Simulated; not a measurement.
# C₇H₁₅HfNOSi: single points with varied inputs

Aim: run C₇H₁₅HfNOSi under a spread of inputs, and see what each costs and gives.

The runs use an electronic-structure code, Gaussian basis; the settings change from run to run.

### 1 The relaxed structure

The geometry comes from an earlier relaxation with PBE0-D4 in a triple-zeta def2 set; it is a stationary point, not always the lowest conformer. Hf takes a core potential in def2 sets; no spin-orbit term is included.

26 atoms, charge 0, spin multiplicity 1.

Atoms are counted from 1 here; the program's logs count them from 0.

Bond lengths: C1–O2 1.386 Å, C1–H12 1.096 Å, C1–H13 1.096 Å, C1–H14 1.096 Å, O2–Hf3 1.917 Å, Hf3–C4 2.248 Å, Hf3–N5 2.044 Å, Hf3–C6 2.585 Å, Hf3–C7 2.566 Å, Hf3–C8 2.509 Å, Hf3–C9 2.505 Å, Hf3–C11 2.541 Å, C4–H15 1.097 Å, C4–H16 1.095 Å, C4–H17 1.096 Å, N5–H18 1.012 Å, N5–H19 1.008 Å, C6–C7 1.411 Å and more. Angles: O2–C1–H12 111.0°, O2–C1–H13 110.6°, O2–C1–H14 110.5°, H12–C1–H13 108.2°, H12–C1–H14 108.2°, H13–C1–H14 108.2°, C1–O2–Hf3 170.9°, O2–Hf3–C4 100.8°, O2–Hf3–N5 106.8°, O2–Hf3–C6 150.5°, O2–Hf3–C7 125.7°, O2–Hf3–C8 98.2°, O2–Hf3–C9 99.0°, O2–Hf3–C11 128.4°, C4–Hf3–N5 103.9°, C4–Hf3–C6 96.1°, C4–Hf3–C7 127.9°, C4–Hf3–C8 132.7° and more.

### 2 r2SCAN50/x2c-TZVPPall

Contents of in.yaml:

```yaml
crystal:
  periodic: [false, false, false]
  atoms:
    - {symbol: C, position_ang: [-0.452423, 1.952472, -2.483116]}
    - {symbol: O, position_ang: [-0.667633, 0.903031, -1.603366]}
    - {symbol: Hf, position_ang: [-0.681426, -0.497101, -0.294758]}
    - {symbol: C, position_ang: [-2.186190, 0.308727, 1.168740]}
    - {symbol: N, position_ang: [-1.631799, -2.092645, -1.147594]}
    - {symbol: C, position_ang: [0.559765, -2.010895, 1.393077]}
    - {symbol: C, position_ang: [1.239724, -2.135104, 0.163443]}
    - {symbol: C, position_ang: [1.793953, -0.880357, -0.153327]}
    - {symbol: C, position_ang: [1.464158, 0.040940, 0.880524]}
    - {symbol: Si, position_ang: [1.978203, 1.821836, 0.960597]}
    - {symbol: C, position_ang: [0.694291, -0.681356, 1.833209]}
    - {symbol: H, position_ang: [0.584788, 2.303189, -2.430678]}
    - {symbol: H, position_ang: [-0.657000, 1.640604, -3.513450]}
    - {symbol: H, position_ang: [-1.110191, 2.795122, -2.243245]}
    - {symbol: H, position_ang: [-3.105868, 0.555253, 0.623394]}
    - {symbol: H, position_ang: [-2.459431, -0.399537, 1.957560]}
    - {symbol: H, position_ang: [-1.844076, 1.229206, 1.656471]}
    - {symbol: H, position_ang: [-2.301773, -1.981220, -1.897210]}
    - {symbol: H, position_ang: [-1.539124, -3.076886, -0.949049]}
    - {symbol: H, position_ang: [0.008308, -2.792174, 1.896876]}
    - {symbol: H, position_ang: [1.305341, -3.026749, -0.442519]}
    - {symbol: H, position_ang: [2.365412, -0.647783, -1.041530]}
    - {symbol: H, position_ang: [0.844412, 2.678956, 1.396915]}
    - {symbol: H, position_ang: [3.099161, 2.012538, 1.919599]}
    - {symbol: H, position_ang: [2.430849, 2.252897, -0.388346]}
    - {symbol: H, position_ang: [0.268578, -0.272955, 2.737772]}
basis:
  gaussian: {orbitals: x2c-TZVPPall}
hamiltonian: {xc: {name: r2SCAN50}}
```

On the command line:

```
> dft run in.yaml --threads 4 --pin off --events-out ev --progress --plain --max-ram 66560MiB --backend cuda --devices 0, --max-vram 37GiB
```

The program printed:

```text
Functional definition: r2SCAN50
  name "r2SCAN50"
  cite "Bursch, Neugebauer, Ehlert & Grimme, J. Chem. Phys. 156, 134105 (2022) doi:10.1063/5.0086040"
  cite "Furness, Kaplan, Ning, Perdew & Sun, J. Phys. Chem. Lett. 11, 8208 (2020) doi:10.1021/acs.jpclett.0c02405"
  cite "Furness, Kaplan, Ning, Perdew & Sun, J. Phys. Chem. Lett. 11, 9248 (2020) doi:10.1021/acs.jpclett.0c03077"
  parent r2scan
  parameter a = 0.5
  parameter k0 = 0.174
  parameter k1 = 0.065
  parameter a1 = 4.9479
  exchange = (1 - a)*r2scan_x(k0 = k0, k1 = k1, a1 = a1) + a*exact_x
  correlation = r2scan_c
4150 factors; their error is unknown
mean field evaluation 1: about -429266.5894 eV, gradient 9.4e1 eV
mean field evaluation 2: about -429263.4124 eV, gradient 1.1e2 eV
mean field evaluation 4: about -429284.7271 eV, gradient 5.0e0 eV
mean field evaluation 8: about -429284.7784 eV, gradient 1.2e-1 eV
mean field evaluation 16: about -429285.7529 eV, gradient 1.3e-3 eV
mean field -429285.75289882 eV, -15775.9604386975 hartree, gradient 2.8e-5 eV, S^2 0.000000; 0 other end points of the search recorded, 0 dependent functions left out
reference -429285.75291346 eV, -15775.9604392355 hartree; 79, 79 occupied and 549, 549 virtual orbitals, 4150 factors
Total energy: -429285.75291346 eV, -15775.9604392355 hartree
Relativity: scalar
```

It took 9.5 s on 1 × H100 (card shared with other runs) with 4 threads, shared host.

### 3 wB97M-V/def2-TZVPD

Edit in.yaml of step 2 so:

```diff
@@ -30,3 +30,4 @@
 basis:
-  gaussian: {orbitals: x2c-TZVPPall}
-hamiltonian: {xc: {name: r2SCAN50}}
+  gaussian: {orbitals: def2-TZVPD}
+hamiltonian: {xc: {name: wB97M-V}}
+output: {forces: true}
```

Launched as before.

The program printed, shortened:

```text
Functional definition: wB97M-V
  name "wB97M-V"
  cite "Mardirossian & Head-Gordon, J. Chem. Phys. 144, 214110 (2016) doi:10.1063/1.4952647"
  cite "Becke, J. Chem. Phys. 107, 8554 (1997) doi:10.1063/1.475007"
  cite "Vydrov & Van Voorhis, J. Chem. Phys. 133, 244103 (2010) doi:10.1063/1.3521275"
  # Of w^i u^j: cxij and so on, Table III.
[...]
  gx(w, u) = 1 - cx + cx01*u + cx10*w
  gss(w, u) = css00 + css04*u^4 + css10*w + css20*w^2 + css43*w^4*u^3
  gos(w, u) = cos00 + cos10*w + (cos20 + cos21*u)*w^2 + (cos60 + cos61*u)*w^6
[...]
      + integral(e_c_pw_mod_opposite_spin*gos(b97_w_opposite, b97_u_opposite)) + vv10(b, c)
3015 factors; their error is unknown
1067 factors; integrals over basis functions are off by at most 2.9e-6 eV
[...]
Atom 16 at    -1.844076     1.229206     1.656471 Å, force    -0.020628    -0.024966    -0.003890 eV/Å
Atom 17 at    -2.301773    -1.981220    -1.897210 Å, force    -0.037570    -0.029564    -0.026196 eV/Å
Atom 18 at    -1.539124    -3.076886    -0.949049 Å, force    -0.013636    -0.047403    -0.012371 eV/Å
Atom 19 at     0.008308    -2.792174     1.896876 Å, force     0.027415     0.031704    -0.020624 eV/Å
Atom 20 at     1.305341    -3.026749    -0.442519 Å, force    -0.000225     0.036972     0.030550 eV/Å
Atom 21 at     2.365412    -0.647783    -1.041530 Å, force    -0.014397    -0.007448     0.031035 eV/Å
Atom 22 at     0.844412     2.678956     1.396915 Å, force     0.099510    -0.092878    -0.045837 eV/Å
Atom 23 at     3.099161     2.012538     1.919599 Å, force    -0.122118    -0.023279    -0.105485 eV/Å
Atom 24 at     2.430849     2.252897    -0.388346 Å, force    -0.048905    -0.053743     0.119184 eV/Å
Atom 25 at     0.268578    -0.272955     2.737772 Å, force     0.006136    -0.010899    -0.033771 eV/Å
Dipole moment:     0.198654    -0.206566    -0.265574 e Å
```

Run time: 13 s. Hardware: 1 × H100 (card shared with other runs) with 4 threads, shared host.

Largest force 0.458 eV/Å, dipole 1.88 D.

### 4 BLYP/def2-TZVP

Edit in.yaml of step 3 so:

```diff
@@ -30,4 +30,3 @@
 basis:
-  gaussian: {orbitals: def2-TZVPD}
-hamiltonian: {xc: {name: wB97M-V}}
-output: {forces: true}
+  gaussian: {orbitals: def2-TZVP}
+hamiltonian: {xc: {name: BLYP}}
```

Launched as before.

The program printed:

```text
Functional definition: BLYP
  name "BLYP"
  cite "Becke, Phys. Rev. A 38, 3098 (1988) doi:10.1103/PhysRevA.38.3098"
  cite "Lee, Yang & Parr, Phys. Rev. B 37, 785 (1988) doi:10.1103/PhysRevB.37.785"
  parameter beta = 0.0042
  parameter a = 0.04918
  parameter b = 0.132
  parameter c = 0.2533
  parameter d = 0.349
  exchange = b88_x(beta = beta)
  correlation = lyp_c(a = a, b = b, c = c, d = d)
2823 factors; their error is unknown
mean field evaluation 1: about -20179.4521 eV, gradient 1.5e2 eV
mean field evaluation 2: about -19971.2940 eV, gradient 3.2e2 eV
mean field evaluation 4: about -20222.6282 eV, gradient 4.9e1 eV
mean field evaluation 8: about -20227.3155 eV, gradient 1.2e0 eV
mean field evaluation 16: about -20227.2338 eV, gradient 2.6e-2 eV
mean field -20227.23383114 eV, -743.3371327829 hartree, gradient 6.7e-5 eV, S^2 0.000000; 0 other end points of the search recorded, 0 dependent functions left out
reference -20227.23439755 eV, -743.3371535979 hartree; 49, 49 occupied and 397, 397 virtual orbitals, 2823 factors
Total energy: -20227.23439755 eV, -743.3371535979 hartree
```

Run time: 5.5 s. Hardware: 1 × H100 (card shared with other runs) with 4 threads, shared host.

### 5 B97M-V/def2-TZVPP

This run has charge -1, multiplicity 2, atoms shaken by 0.03 Å.

Contents of in.yaml:

```yaml
crystal:
  periodic: [false, false, false]
  atoms:
    - {symbol: C, position_ang: [-0.484130, 1.994738, -2.470430]}
    - {symbol: O, position_ang: [-0.628276, 0.949351, -1.559628]}
    - {symbol: Hf, position_ang: [-0.680517, -0.538590, -0.291550]}
    - {symbol: C, position_ang: [-2.156160, 0.266447, 1.180898]}
    - {symbol: N, position_ang: [-1.623554, -2.057197, -1.139695]}
    - {symbol: C, position_ang: [0.578505, -1.964531, 1.384744]}
    - {symbol: C, position_ang: [1.236503, -2.193824, 0.143430]}
    - {symbol: C, position_ang: [1.793356, -0.857975, -0.172849]}
    - {symbol: C, position_ang: [1.435896, 0.030330, 0.894317]}
    - {symbol: Si, position_ang: [1.972956, 1.830183, 0.989194]}
    - {symbol: C, position_ang: [0.699939, -0.630959, 1.795999]}
    - {symbol: H, position_ang: [0.553261, 2.309653, -2.398370]}
    - {symbol: H, position_ang: [-0.682027, 1.694503, -3.536753]}
    - {symbol: H, position_ang: [-1.085043, 2.805722, -2.253321]}
    - {symbol: H, position_ang: [-3.143146, 0.579579, 0.632485]}
    - {symbol: H, position_ang: [-2.447273, -0.389280, 1.895197]}
    - {symbol: H, position_ang: [-1.837013, 1.212179, 1.701434]}
    - {symbol: H, position_ang: [-2.309726, -1.948185, -1.891930]}
    - {symbol: H, position_ang: [-1.522993, -3.100480, -0.941481]}
    - {symbol: H, position_ang: [0.011678, -2.782511, 1.890036]}
    - {symbol: H, position_ang: [1.343186, -3.026265, -0.459099]}
    - {symbol: H, position_ang: [2.257294, -0.648646, -1.016028]}
    - {symbol: H, position_ang: [0.867192, 2.766657, 1.391730]}
    - {symbol: H, position_ang: [3.076532, 1.976553, 1.889595]}
    - {symbol: H, position_ang: [2.450832, 2.253273, -0.361717]}
    - {symbol: H, position_ang: [0.246829, -0.271116, 2.785827]}
basis:
  gaussian: {orbitals: def2-TZVPP}
total_charge: -1
magnetization: {spin_polarized: true, initial_magnetization: 1}
hamiltonian: {xc: {name: B97M-V}}
```

Same command.

The program printed, shortened:

```text
Functional definition: B97M-V
  name "B97M-V"
  cite "Mardirossian & Head-Gordon, J. Chem. Phys. 142, 074111 (2015) doi:10.1063/1.4907719"
  cite "Becke, J. Chem. Phys. 107, 8554 (1997) doi:10.1063/1.475007"
  cite "Vydrov & Van Voorhis, J. Chem. Phys. 133, 244103 (2010) doi:10.1063/1.3521275"
  # Of w^i u^j: cxij and so on, Table III.
[...]
  gx(w, u) = cx00 + cx01*u + cx02*u^2 + (cx10 + cx11*u)*w
  gss(w, u) = css00 + css02*u^2 + css10*w + (css32*w^3 + css42*w^4)*u^2
  gos(w, u) = cos00 + cos01*u + cos03*u^3 + cos10*w + cos32*w^3*u^2
[...]
      + integral(e_c_pw_mod_opposite_spin*gos(b97_w_opposite, b97_u_opposite)) + vv10(b, c)
3097 factors; their error is unknown
[...]
mean field -20229.30690591 eV, -743.4133168754 hartree, gradient 1.8e-5 eV, S^2 0.751145; 8 other end points of the search recorded, 0 dependent functions left out
reference -20229.30703529 eV, -743.4133216300 hartree; 50, 49 occupied and 537, 538 virtual orbitals, 3097 factors
Total energy: -20229.30703529 eV, -743.4133216300 hartree
```

Wall time 23 s (1 × H100 (card shared with other runs) with 4 threads, shared host).

⟨S²⟩ 0.751.

### 6 B2GP-PLYP/def2-TZVPD

Set apart from the defaults: charge +1, multiplicity 2.

Contents of in.yaml:

```yaml
crystal:
  periodic: [false, false, false]
  atoms:
    - {symbol: C, position_ang: [-0.452423, 1.952472, -2.483116]}
    - {symbol: O, position_ang: [-0.667633, 0.903031, -1.603366]}
    - {symbol: Hf, position_ang: [-0.681426, -0.497101, -0.294758]}
    - {symbol: C, position_ang: [-2.186190, 0.308727, 1.168740]}
    - {symbol: N, position_ang: [-1.631799, -2.092645, -1.147594]}
    - {symbol: C, position_ang: [0.559765, -2.010895, 1.393077]}
    - {symbol: C, position_ang: [1.239724, -2.135104, 0.163443]}
    - {symbol: C, position_ang: [1.793953, -0.880357, -0.153327]}
    - {symbol: C, position_ang: [1.464158, 0.040940, 0.880524]}
    - {symbol: Si, position_ang: [1.978203, 1.821836, 0.960597]}
    - {symbol: C, position_ang: [0.694291, -0.681356, 1.833209]}
    - {symbol: H, position_ang: [0.584788, 2.303189, -2.430678]}
    - {symbol: H, position_ang: [-0.657000, 1.640604, -3.513450]}
    - {symbol: H, position_ang: [-1.110191, 2.795122, -2.243245]}
    - {symbol: H, position_ang: [-3.105868, 0.555253, 0.623394]}
    - {symbol: H, position_ang: [-2.459431, -0.399537, 1.957560]}
    - {symbol: H, position_ang: [-1.844076, 1.229206, 1.656471]}
    - {symbol: H, position_ang: [-2.301773, -1.981220, -1.897210]}
    - {symbol: H, position_ang: [-1.539124, -3.076886, -0.949049]}
    - {symbol: H, position_ang: [0.008308, -2.792174, 1.896876]}
    - {symbol: H, position_ang: [1.305341, -3.026749, -0.442519]}
    - {symbol: H, position_ang: [2.365412, -0.647783, -1.041530]}
    - {symbol: H, position_ang: [0.844412, 2.678956, 1.396915]}
    - {symbol: H, position_ang: [3.099161, 2.012538, 1.919599]}
    - {symbol: H, position_ang: [2.430849, 2.252897, -0.388346]}
    - {symbol: H, position_ang: [0.268578, -0.272955, 2.737772]}
basis:
  gaussian: {orbitals: def2-TZVPD}
total_charge: 1
magnetization: {spin_polarized: true, initial_magnetization: 1}
hamiltonian: {xc: {name: B2GP-PLYP}}
output: {forces: true}
```

The command is unchanged.

The program printed, shortened:

```text
Functional definition: B2GP-PLYP
  name "B2GP-PLYP"
  cite "Karton, Tarnopolsky, Lamère, Schatz & Martin, J. Phys. Chem. A 112, 12868 (2008) doi:10.1021/jp801805p"
  cite "Becke, Phys. Rev. A 38, 3098 (1988) doi:10.1103/PhysRevA.38.3098"
  cite "Lee, Yang & Parr, Phys. Rev. B 37, 785 (1988) doi:10.1103/PhysRevB.37.785"
[...]
3900 factors; integrals over basis functions are off by at most 1.3e-3 eV
[...]
mean field -20182.02149936 eV, -741.6756102358 hartree, gradient 6.6e-6 eV, S^2 0.754288; 10 other end points of the search recorded, 0 dependent functions left out
14 core orbitals not correlated: weight in the atoms' cores, before any rotation towards them, 1.000 or more for the frozen orbitals, at most 0.000 for the correlated occupied ones
reference -20182.02170149 eV, -741.6756176641 hartree; 35, 34 occupied and 508, 509 virtual orbitals, 3900 factors
[...]
Atom 16 at    -1.844076     1.229206     1.656471 Å, force     0.950946    -0.192092    -0.593369 eV/Å
Atom 17 at    -2.301773    -1.981220    -1.897210 Å, force    -0.004887    -0.009382    -0.161021 eV/Å
Atom 18 at    -1.539124    -3.076886    -0.949049 Å, force     0.024377    -0.101065    -0.000113 eV/Å
Atom 19 at     0.008308    -2.792174     1.896876 Å, force     0.119009     0.001453    -0.010657 eV/Å
Atom 20 at     1.305341    -3.026749    -0.442519 Å, force     0.039321     0.048575     0.084888 eV/Å
Atom 21 at     2.365412    -0.647783    -1.041530 Å, force     0.004811    -0.030078     0.090568 eV/Å
Atom 22 at     0.844412     2.678956     1.396915 Å, force    -0.006585    -0.192144    -0.052118 eV/Å
Atom 23 at     3.099161     2.012538     1.919599 Å, force    -0.231507    -0.120854    -0.126012 eV/Å
Atom 24 at     2.430849     2.252897    -0.388346 Å, force    -0.148954    -0.137121     0.148370 eV/Å
Atom 25 at     0.268578    -0.272955     2.737772 Å, force     0.115406    -0.029343     0.052952 eV/Å
Dipole moment:    -0.765062     0.013946     0.303007 e Å
```

Wall time 68 s (1 × H100 (card shared with other runs) with 4 threads, shared host); peak host memory 7.5 GiB.

Largest force 5.553 eV/Å, ⟨S²⟩ 0.754.

### 7 B3LYP5/x2c-TZVPPall

This run has finite nuclei, relativity set to none, the search for lower states set to light.

Edit in.yaml of step 6 so:

```diff
@@ -30,6 +30,5 @@
 basis:
-  gaussian: {orbitals: def2-TZVPD}
-total_charge: 1
-magnetization: {spin_polarized: true, initial_magnetization: 1}
-hamiltonian: {xc: {name: B2GP-PLYP}}
+  gaussian: {orbitals: x2c-TZVPPall, nuclear_model: gaussian}
+hamiltonian: {xc: {name: B3LYP5}, pseudopotentials: {relativity: none}}
+scf: {lower_state_search: light}
 output: {forces: true}
```

The command is unchanged.

The program printed, shortened:

```text
Functional definition: B3LYP5
  name "B3LYP5"
  cite "Stephens, Devlin, Chabalowski & Frisch, J. Phys. Chem. 98, 11623 (1994) doi:10.1021/j100096a001"
  cite "Becke, Phys. Rev. A 38, 3098 (1988) doi:10.1103/PhysRevA.38.3098"
  cite "Lee, Yang & Parr, Phys. Rev. B 37, 785 (1988) doi:10.1103/PhysRevB.37.785"
  cite "Vosko, Wilk & Nusair, Can. J. Phys. 58, 1200 (1980) doi:10.1139/p80-159"
[...]
3728 factors; their error is unknown
[...]
mean field -397751.75684573 eV, -14617.1074582566 hartree, gradient 2.2e-5 eV, S^2 0.000000; 0 other end points of the search recorded, 0 dependent functions left out
[...]
reference -397751.75728260 eV, -14617.1074743113 hartree; 79, 79 occupied and 549, 549 virtual orbitals, 3728 factors
WARN: the results are in doubt because the basis set is contracted for relativity, which is off
Total energy: -397751.75728260 eV, -14617.1074743113 hartree
[...]
Atom 17 at    -2.301773    -1.981220    -1.897210 Å, force    -0.207704    -0.267365     0.284215 eV/Å
Atom 18 at    -1.539124    -3.076886    -0.949049 Å, force    -0.455861    -0.025842    -0.329239 eV/Å
Atom 19 at     0.008308    -2.792174     1.896876 Å, force     0.118596     0.151765    -0.099263 eV/Å
Atom 20 at     1.305341    -3.026749    -0.442519 Å, force    -0.005429     0.102003     0.061899 eV/Å
Atom 21 at     2.365412    -0.647783    -1.041530 Å, force    -0.016337    -0.050363     0.152852 eV/Å
Atom 22 at     0.844412     2.678956     1.396915 Å, force     0.076589    -0.036741    -0.060002 eV/Å
Atom 23 at     3.099161     2.012538     1.919599 Å, force    -0.042836     0.038387    -0.069122 eV/Å
Atom 24 at     2.430849     2.252897    -0.388346 Å, force    -0.016101    -0.014321     0.098875 eV/Å
Atom 25 at     0.268578    -0.272955     2.737772 Å, force    -0.117154    -0.041805    -0.207146 eV/Å
Dipole moment:     0.122567    -0.192398    -0.317208 e Å
In doubt: the basis set is contracted for relativity, which is off
```

It took 7.5 s on 1 × H100 (card shared with other runs) with 4 threads, shared host.

Largest force 3.516 eV/Å, dipole 1.88 D. The log holds a warning on this run.

### 8 B97M-V/def2-TZVPP

Options: high accuracy.

Edit in.yaml of step 7 so:

```diff
@@ -30,5 +30,5 @@
 basis:
-  gaussian: {orbitals: x2c-TZVPPall, nuclear_model: gaussian}
-hamiltonian: {xc: {name: B3LYP5}, pseudopotentials: {relativity: none}}
-scf: {lower_state_search: light}
+  gaussian: {orbitals: def2-TZVPP}
+hamiltonian: {xc: {name: B97M-V}}
+accuracy: high
 output: {forces: true}
```

Launched as before.

The program printed, shortened:

```text
Functional definition: B97M-V
  name "B97M-V"
  cite "Mardirossian & Head-Gordon, J. Chem. Phys. 142, 074111 (2015) doi:10.1063/1.4907719"
  cite "Becke, J. Chem. Phys. 107, 8554 (1997) doi:10.1063/1.475007"
  cite "Vydrov & Van Voorhis, J. Chem. Phys. 133, 244103 (2010) doi:10.1063/1.3521275"
  # Of w^i u^j: cxij and so on, Table III.
[...]
  gx(w, u) = cx00 + cx01*u + cx02*u^2 + (cx10 + cx11*u)*w
  gss(w, u) = css00 + css02*u^2 + css10*w + (css32*w^3 + css42*w^4)*u^2
  gos(w, u) = cos00 + cos01*u + cos03*u^3 + cos10*w + cos32*w^3*u^2
[...]
      + integral(e_c_pw_mod_opposite_spin*gos(b97_w_opposite, b97_u_opposite)) + vv10(b, c)
10634 factors; integrals over basis functions are off by at most 8.3e-6 eV
[...]
mean field -20231.29962435 eV, -743.4865479275 hartree, gradient 3.5e-8 eV, S^2 0.000000; 0 other end points of the search recorded, 0 dependent functions left out
[...]
Atom 16 at    -1.844076     1.229206     1.656471 Å, force    -0.084317    -0.124243    -0.041441 eV/Å
Atom 17 at    -2.301773    -1.981220    -1.897210 Å, force     0.104894    -0.114471     0.134967 eV/Å
Atom 18 at    -1.539124    -3.076886    -0.949049 Å, force    -0.074078     0.158408    -0.105133 eV/Å
Atom 19 at     0.008308    -2.792174     1.896876 Å, force     0.106767     0.152787    -0.103234 eV/Å
Atom 20 at     1.305341    -3.026749    -0.442519 Å, force    -0.025107     0.180252     0.119155 eV/Å
Atom 21 at     2.365412    -0.647783    -1.041530 Å, force    -0.113614    -0.036274     0.172761 eV/Å
Atom 22 at     0.844412     2.678956     1.396915 Å, force     0.052650    -0.019994    -0.015147 eV/Å
Atom 23 at     3.099161     2.012538     1.919599 Å, force    -0.047424     0.020678    -0.044259 eV/Å
Atom 24 at     2.430849     2.252897    -0.388346 Å, force    -0.018415    -0.009334     0.052679 eV/Å
Atom 25 at     0.268578    -0.272955     2.737772 Å, force     0.075768    -0.073864    -0.189235 eV/Å
Dipole moment:     0.150041    -0.264139    -0.291557 e Å
```

It took 41 s on 1 × H100 (card shared with other runs) with 4 threads, shared host; peak host memory 3.5 GiB.

Largest force 0.236 eV/Å, dipole 2.02 D.

(Part 1 of 2 ends here.)

Hardware for the timed runs behind this: one NVIDIA H100 GPU, with 4 threads (processor not recorded). Some GPUs were shared, and the program was a development build.
